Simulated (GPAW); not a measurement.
# Tl in GPAW: relaxation of the atoms with PBEsol+D4

Aim: the relaxation of the atoms of Tl with PBEsol+D4.

All numbers are computed with GPAW 26.7.0; they aren't measurements. Logs are shortened: lines on timing, memory, paths and dates and some standing lists are left out, and cuts for length are marked. The log counts tension as positive stress, the text compression.

## Step 1: The cell of the first run

The cell holds a slab with vacuum, 4 atoms: a = 3.562 Å, b = 3.562 Å, c = 23.240 Å, α = 90.00°, β = 90.00°, γ = 120.00°.

## Step 2: Relaxation of the atoms, PBEsol+D4 (the (0 0 1) slab of Tl, cut from the database cell, not relaxed)

Contents of run.py:

```python
import numpy as np
from ase import Atoms
from ase.calculators.mixing import SumCalculator
from ase.constraints import FixAtoms
from ase.io import write
from ase.optimize import FIRE
from dftd4.ase import DFTD4
from gpaw import GPAW, PW, setup_paths

setup_paths.insert(0, '.')

atoms = Atoms(['Tl', 'Tl', 'Tl', 'Tl'],
              cell=[[3.5621036905, 0, 0.0],
                    [-1.7810518452, 3.0848722868, 0.0],
                    [0.0, 0.0, 23.2404167867]],
              scaled_positions=[[0.6666666667, 0.3333333333, 0.3227136617],
                                [0.3333333333, 0.6666666667, 0.4422677747],
                                [0.6666666667, 0.3333333333, 0.5577322253],
                                [0.3333333333, 0.6666666667, 0.6772863383]],
              pbc=True)
atoms.pbc = (True, True, False)
atoms.set_constraint(FixAtoms([0, 1]))

calc = GPAW(mode=PW(450),
            xc='PBEsol',
            kpts={'size': (9, 9, 1), 'gamma': True},
            occupations={'name': 'fermi-dirac', 'width': 0.05},
            nbands=41,
            convergence={'density': 1e-05, 'energy': 1e-05},
            maxiter=150,
            poissonsolver={'dipolelayer': 'xy'},
            symmetry={'extra_ids': [1, 1, 0, 0]},
            txt='gpaw.txt')
atoms.calc = SumCalculator([calc, DFTD4(method='pbesol')])
opt = FIRE(atoms, trajectory='relax.traj', logfile='-')
done = opt.run(fmax=0.02, steps=60)
calc.write('gs.gpw')
write('result.traj', atoms)
print('Converged:', done)
print('Cell:', atoms.cell.cellpar().round(4))
print('Volume:', round(atoms.get_volume(), 4))
print(atoms.get_scaled_positions().round(5))

v = calc.get_electrostatic_potential().mean(axis=(0, 1))
z = np.arange(len(v)) * atoms.cell[2, 2] / len(v)
ef = calc.get_fermi_level()
np.savetxt('planar.dat', np.c_[z, v], fmt='%.4f')
below, above = np.interp([1.5, atoms.cell[2, 2] - 1.5], z, v) - ef
print(f'Work functions: bottom {below:.4f} eV, top {above:.4f} eV')
print('Dipole moment:', *calc.get_dipole_moment().round(5), 'e A')
```

Potentials or basis: PAW data sets generated in the run's folder for this functional, pw.

The run is started by

```
$ gpaw-setup -f PBEsol Tl
$ OMP_NUM_THREADS=1 python run.py
```

gpaw.txt:

```text
__  _  _
 | _ |_)|_||  |
 |__||  | ||/\| - 26.7.0

Input parameters:
  mode=PW(ecut=450.00000000000006),
  convergence={'density': 1e-05, 'energy': 1e-05},
  kpts=MonkhorstPack(size=(9, 9, 1), gamma=True),
  maxiter=150,
  nbands=41,
  occupations=Occupations(name='fermi-dirac', width=0.05),
  poissonsolver=PoissonSolver(dipolelayer='xy'),
  symmetry=Symmetry(extra_ids=array([1, 1, 0, 0])),
  xc=XC(name='PBEsol')

Diagonalizing LCAO Hamiltonian
Converting LCAO to pw mode

        Tl

           Tl

        Tl

           Tl

Atoms  # Å, Bohr magnetons
|   | symbol |         x |        y |         z |    initial magnetic moments |
|---|--------|-----------|----------|-----------|-----------------------------|
| 0 |     Tl |  1.781052 | 1.028291 |  7.500000 | ( 0.0000,  0.0000,  0.0000) |
| 1 |     Tl | -0.000000 | 2.056582 | 10.278487 | ( 0.0000,  0.0000,  0.0000) |
| 2 |     Tl |  1.781052 | 1.028291 | 12.961929 | ( 0.0000,  0.0000,  0.0000) |
| 3 |     Tl | -0.000000 | 2.056582 | 15.740417 | ( 0.0000,  0.0000,  0.0000) |

Unit cell  # Å
| periodic |         x |        y |         z |   lengths |     angles |
|----------|-----------|----------|-----------|-----------|------------|
|      yes |  3.562104 | 0.000000 |  0.000000 |  3.562104 |  90.000000 |
|      yes | -1.781052 | 3.084872 |  0.000000 |  3.562104 |  90.000000 |
|       no |  0.000000 | 0.000000 | 23.240417 | 23.240417 | 120.000000 |

Number of symmetries: 6
Symmetry operations  # r_c * U_cc + t_c -> r_c
|   | kind |            matrix            |
|---|------|------------------------------|
| 0 |  σ   |  1, 1, 0,  0,-1, 0,  0, 0, 1 |
| 1 |  E   |  1, 0, 0,  0, 1, 0,  0, 0, 1 |
| 2 |  C3  |  0, 1, 0, -1,-1, 0,  0, 0, 1 |
| 3 |  σ   |  0,-1, 0, -1, 0, 0,  0, 0, 1 |
| 4 |  σ   | -1, 0, 0,  1, 1, 0,  0, 0, 1 |
| 5 |  C3  | -1,-1, 0,  1, 0, 0,  0, 0, 1 |

BZ-sampling:
  Number of BZ points: 81
  Number of IBZ points: 12

  Monkhorst-Pack size: [9, 9, 1]
  Monkhorst-Pack shift: [0, 0, 0]

K-points  # in reciprocal-cell coordinates
|     |                                coordinates |     weight |
|-----|--------------------------------------------|------------|
|   0 | (  0.00000000,   0.00000000,   0.00000000) | 0.01234568 |
|   1 | (  0.11111111,   0.00000000,   0.00000000) | 0.07407407 |
|   2 | (  0.22222222,  -0.11111111,   0.00000000) | 0.07407407 |
|   3 | (  0.22222222,   0.00000000,   0.00000000) | 0.07407407 |
|   4 | (  0.33333333,  -0.11111111,   0.00000000) | 0.14814815 |
|   5 | (  0.33333333,   0.00000000,   0.00000000) | 0.07407407 |
|   6 | (  0.33333333,   0.33333333,   0.00000000) | 0.02469136 |
|   7 | (  0.44444444,  -0.22222222,   0.00000000) | 0.07407407 |
|   8 | (  0.44444444,  -0.11111111,   0.00000000) | 0.14814815 |
|   9 | (  0.44444444,   0.00000000,   0.00000000) | 0.07407407 |
| ... |                                            |            |
|  11 | (  0.44444444,   0.44444444,   0.00000000) | 0.07407407 |

Plane wave coefficients: 5592
Cutoff: 450.00000000000006 eV

Spin-components: 1 (collinear spins)
Bands:           41
Projectors:      24
Spin-degeneracy: 2
Datatype:        complex128

Density:
  Valence electrons: 52.0
  Components: 1
  Grid points: [ 18  18 120]
  Charge: 0.0  # |e|

Potential:
  Grid points: [ 18  18 120]

species:
  Tl:
    name:    Thallium
    Z:       81.0
    valence: 13
    core:    68
    charge:  0.0  # [|e|]
    compensation charges:
      type: gauss
      rc: 0.38  # [Å]
      lmax: 2
    cutoffs:
      filter: 2.11  # [Å]
      core: 2.55  # [Å]
    projectors
    | kind |    occ | energy [eV] | rcut [Å] |
    |------|--------|-------------|----------|
    |   6s |  2.000 |      -9.544 |    1.212 |
    |   6p |  1.000 |      -2.370 |    1.270 |
    |   5d | 10.000 |     -15.510 |    1.191 |
    |    s |        |      17.668 |    1.212 |
    |    p |        |      24.841 |    1.270 |
    |    d |        |      11.702 |    1.191 |

    Using partial waves for Tl as LCAO basis

Reference energy: -2199585.992753  # eV

eigensolver:
  PPCG
  Converge bands: occupied
  niter=2

density mixing:
  MSR1-Mixer
  Pratt-step length: 0.05
  Maximum mixing coefficient: 0.75
  Old densities: 10
  SVD Regularization: 0.005
  Good broyden scale: 1.0
  Trust region scale: 1.0
  Backstep threshold: 4.0
  History deletion threshold: 6.0
  Fourier metric: weight=20.0, sigma=0.015

occupation numbers:
  Fermi-Dirac:
    width: 0.0500  # eV

<gpaw.new.pw.poisson.DipoleLayerPWPoissonSolver object>
xc functional:
  name: PBEsol with 2 nearest neighbor stencil

convergence criteria:
- Maximum integral of absolute [dens]ity change: 1e-05 electrons / valence electron
- Maximum [total energy] change in last 3 cyles: 1e-05 eV / valence electron
- Maximum integral of absolute [eigenst]ate change: 4e-08 eV^2 / valence electron
maximum number of iterations: 150

SCF iterations
|iter     | |      energy | eigst |  dens |
|---------|-|-------------|-------|-------|
|iter:   1| |  -11.112840 | -0.35 |       |
|iter:   2| |  -11.083581 | -2.21 | -1.55 |
|iter:   3| |  -11.275740 | -1.89 | -1.60 |
|iter:   4| |  -11.365819 | -2.37 | -1.64 |
|iter:   5| |  -19.334611 | -1.65 | -1.57 |
|iter:   6| |  -10.974446 | -2.03 | -1.03 |
|iter:   7| |  -10.955957 | -3.24 | -2.06 |
|iter:   8| |  -10.977101 | -3.52 | -2.39 |
|iter:   9| |  -10.953455 | -4.16 | -2.20 |
|iter:  10| |  -10.953535 | -5.39 | -3.09 |
|iter:  11| |  -10.953320c| -5.73 | -3.08 |
|iter:  12| |  -10.953309c| -6.35 | -3.51 |
[... 144 lines left out ...]
No gap
No difference between direct/indirect transitions
vacuum-level: 4.797  # V
Workfunctions: 3.546, 3.545 eV (top, bottom)

Forces  # eV/Ang
|        x |       y |        z |
|----------|---------|----------|
|  0.00000 | 0.00000 |  0.22995 |  # Tl   0
| -0.00000 | 0.00000 |  0.02027 |  # Tl   1
|  0.00000 | 0.00000 | -0.02224 |  # Tl   2
| -0.00000 | 0.00000 | -0.22901 |  # Tl   3

        Tl

           Tl

        Tl
[... 182 lines left out ...]
No gap
No difference between direct/indirect transitions
vacuum-level: 4.799  # V
Workfunctions: 3.551, 3.546 eV (top, bottom)

Forces  # eV/Ang
|        x |       y |        z |
|----------|---------|----------|
| -0.00000 | 0.00000 |  0.23083 |  # Tl   0
| -0.00000 | 0.00000 |  0.01718 |  # Tl   1
|  0.00000 | 0.00000 | -0.03086 |  # Tl   2
| -0.00000 | 0.00000 | -0.21672 |  # Tl   3

        Tl

           Tl

        Tl
[... 83 lines left out ...]
No gap
No difference between direct/indirect transitions
vacuum-level: 4.800  # V
Workfunctions: 3.555, 3.546 eV (top, bottom)

Forces  # eV/Ang
|        x |       y |        z |
|----------|---------|----------|
|  0.00000 | 0.00000 |  0.22996 |  # Tl   0
|  0.00000 | 0.00000 |  0.01424 |  # Tl   1
|  0.00000 | 0.00000 | -0.03719 |  # Tl   2
| -0.00000 | 0.00000 | -0.20743 |  # Tl   3

        Tl

           Tl

        Tl
[... 83 lines left out ...]
No gap
No difference between direct/indirect transitions
vacuum-level: 4.802  # V
Workfunctions: 3.559, 3.547 eV (top, bottom)

Forces  # eV/Ang
|        x |       y |        z |
|----------|---------|----------|
|  0.00000 | 0.00000 |  0.22962 |  # Tl   0
|  0.00000 | 0.00000 |  0.01019 |  # Tl   1
|  0.00000 | 0.00000 | -0.04493 |  # Tl   2
| -0.00000 | 0.00000 | -0.19654 |  # Tl   3

        Tl

           Tl

        Tl
[... 689 lines left out ...]
No gap
No difference between direct/indirect transitions
vacuum-level: 4.829  # V
Workfunctions: 3.619, 3.566 eV (top, bottom)

Forces  # eV/Ang
|       x |        y |        z |
|---------|----------|----------|
| 0.00000 | -0.00000 |  0.22365 |  # Tl   0
| 0.00000 | -0.00000 | -0.11020 |  # Tl   1
| 0.00000 |  0.00000 | -0.08986 |  # Tl   2
| 0.00000 |  0.00000 | -0.02380 |  # Tl   3

        Tl

           Tl

        Tl
[... 184 lines left out ...]
No gap
No difference between direct/indirect transitions
vacuum-level: 4.841  # V
Workfunctions: 3.643, 3.586 eV (top, bottom)

Forces  # eV/Ang
|       x |        y |        z |
|---------|----------|----------|
| 0.00000 |  0.00000 |  0.21643 |  # Tl   0
| 0.00000 |  0.00000 | -0.24746 |  # Tl   1
| 0.00000 |  0.00000 |  0.00265 |  # Tl   2
| 0.00000 | -0.00000 |  0.02814 |  # Tl   3

# Writing to gs.gpw (mode='')
```

Run time: 16 min. Hardware: 1 thread of Intel Xeon Platinum 8259CL at 2.50GHz (Skylake/Cascade Lake), shared host; peak memory 0.25 GiB.

What came out:

* Free energy: -11.6243 eV
* Energy gained by relaxing: 14.1 meV/atom
* Ionic steps: 15
* Band gap on the k mesh: none (metal or under the smearing width)
* Dispersion energy per atom: -0.156 eV
* Dipole across the slab: 0.00 e·Å
* Work function of the upper face: 3.64 eV
* Work function of the lower face: 3.59 eV

The path:
| step | energy change (eV) | largest force (eV/Å) |
| --- | --- | --- |
| 1 | 0.0000 | 0.2681 |
| 2 | -0.0008 | 0.2688 |
| 3 | -0.0023 | 0.2693 |
| 4 | -0.0046 | 0.2697 |
| 5 | -0.0075 | 0.2689 |
| 6 | -0.0110 | 0.2686 |
| 7 | -0.0149 | 0.2685 |
| 8 | -0.0192 | 0.2685 |
| 9 | -0.0241 | 0.2684 |
| 10 | -0.0298 | 0.2680 |
| 11 | -0.0358 | 0.2675 |
| 12 | -0.0422 | 0.2659 |
| 13 | -0.0483 | 0.2636 |
| 14 | -0.0535 | 0.2605 |
| 15 | -0.0565 | 0.2569 |

Final structure:
```
Tl
1.0
     3.56210    0.00000    0.00000
    -1.78105    3.08487    0.00000
     0.00000    0.00000   23.24042
Tl
4
Cartesian
  1.7811 1.0283 7.5000
  0.0000 2.0566 10.2785
  1.7811 1.0283 12.8130
  0.0000 2.0566 15.4159
```

Caveat: the cutoff is short for stress and forces, so pressures can be off by a GPa or more; the real-space grid changes only in steps as the cell moves.
